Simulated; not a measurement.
# GaP: elastic constants

How stiff is the crystal, and how unevenly? Runs: reference run (LAPW); ions clamped (LAPW); at 20 GPa (LAPW). Companion runs by PAW are cited.

Program: an electronic-structure code. Level of theory: DFT LDA, all-electron LAPW, scalar-relativistic unless said. These are calculated values, not measurements.

1 further run of the same task is left out (set aside as unsound or not needed).

## 1. The starting structure

Symmetry: F-43m, No. 216, cubic system. The conventional cell has a = 5.391 Å, b = 5.391 Å, c = 5.391 Å, α = 90.00°, β = 90.00°, γ = 90.00°. Ga (site symmetry -43m) is surrounded by 4 P at 2.33 Å. Around P (site symmetry -43m) lie 4 Ga at 2.33 Å.

Structure file:

```
Ga P
1.0
     0.00000    2.69570    2.69570
     2.69570    0.00000    2.69570
     2.69570    2.69570    0.00000
Ga P
1 1
Direct
  0.00000 0.00000 0.00000
  0.75000 0.75000 0.75000
```

Cartesian axes are those of the input's lattice vectors. The structure goes back to a database entry.

## 2. Reference run, LAPW

Contents of input.yaml:

```yaml
crystal:
  lattice:
    - [0.0, 2.69569536609, 2.69569536609]
    - [2.69569536609, 0.0, 2.69569536609]
    - [2.69569536609, 2.69569536609, 0.0]
  atoms:
    - { symbol: Ga, position: [0.0, 0.0, 0.0] }
    - { symbol: P, position: [0.75, 0.75, 0.75] }
kpoints:
  mp_grid: { grid: [8, 8, 8] }
scf:
  occupations: { method: fixed }
hamiltonian:
  xc: lda
  pseudopotentials: { kind: all_electron, lapw: { basis_error: 0.001 } }
elastic:
  mode: relaxed_ion
  stencil: two_point
  amplitude: 0.003
```

On the command line:

```console
$ dft run input.yaml --threads 1 --pin off --max-ram 2560MiB --backend cpu --events-out ev --progress --plain --runs-dir out
```

## 3. Ions clamped, LAPW

Edit input.yaml of step 2 so:

```diff
@@ -16,3 +16,3 @@
 elastic:
-  mode: relaxed_ion
+  mode: clamped_ion
   stencil: two_point
```

## 4. At 20 GPa, LAPW

Edit input.yaml of step 3 so:

```diff
@@ -2,5 +2,5 @@
   lattice:
-    - [0.0, 2.69569536609, 2.69569536609]
-    - [2.69569536609, 0.0, 2.69569536609]
-    - [2.69569536609, 2.69569536609, 0.0]
+    - [0.0, 2.55814971265, 2.55814971265]
+    - [2.55814971265, 0.0, 2.55814971265]
+    - [2.55814971265, 2.55814971265, 0.0]
   atoms:
@@ -16,3 +16,3 @@
 elastic:
-  mode: clamped_ion
+  mode: relaxed_ion
   stencil: two_point
```

(Steps that only read results are left out.)

Q: Predict the outcome of this session. Wanted: C11; C12; C44; bulk, shear and Young's modulus; Debye temperature from sound speeds; universal anisotropy index.

**Answer**, as computed:

| quantity | value |
| --- | --- |
| C11 (LAPW) | 143 GPa |
| C12 (LAPW) | 64 GPa |
| C44 (LAPW) | 71 GPa |
| bulk, shear and Young's modulus | 90, 56, 139 GPa |
| Debye temperature from sound speeds | 441 K |
| universal anisotropy index | 0.43 |

In words: All eigenvalues are positive, so the crystal is mechanically stable; by LAPW K = 90 and G = 56 GPa, K/G = 1.61, on the brittle side of Pugh's rough line at 1.75, which was drawn for metals. Young's modulus runs from 103 to 169 GPa with direction. Measured bulk modulus of GaP: 87.5 GPa (“Phosphorous dimerization in GaP at high pressure”, 2017, arxiv:1709.06667). This calculation gives 90 GPa (+3.0 %). The calculation is for a static lattice at 0 K; heat and zero-point motion mostly soften a crystal. PAW's constants lie within 0.1 GPa of LAPW's. Letting the ions relax lowers C44 most, from 96 to 71 GPa. At 20 GPa K rises to 170 GPa. Cautions: constants at zero field, no piezoelectric stiffening.

**Sources of the measured values.**

“Phosphorous dimerization in GaP at high pressure”, 2017, arxiv:1709.06667 reports, for a bulk crystal of GaP: bulk modulus 87.5 ± 0.6 GPa.

Time and hardware: 6 timed runs behind this (LDA elastic-constant; inputs of 2 atoms) took 18 s to 3.9 min of wall time each (median 84 s), on one thread of Arm Neoverse V1. The hosts were shared, and the program was a development build.
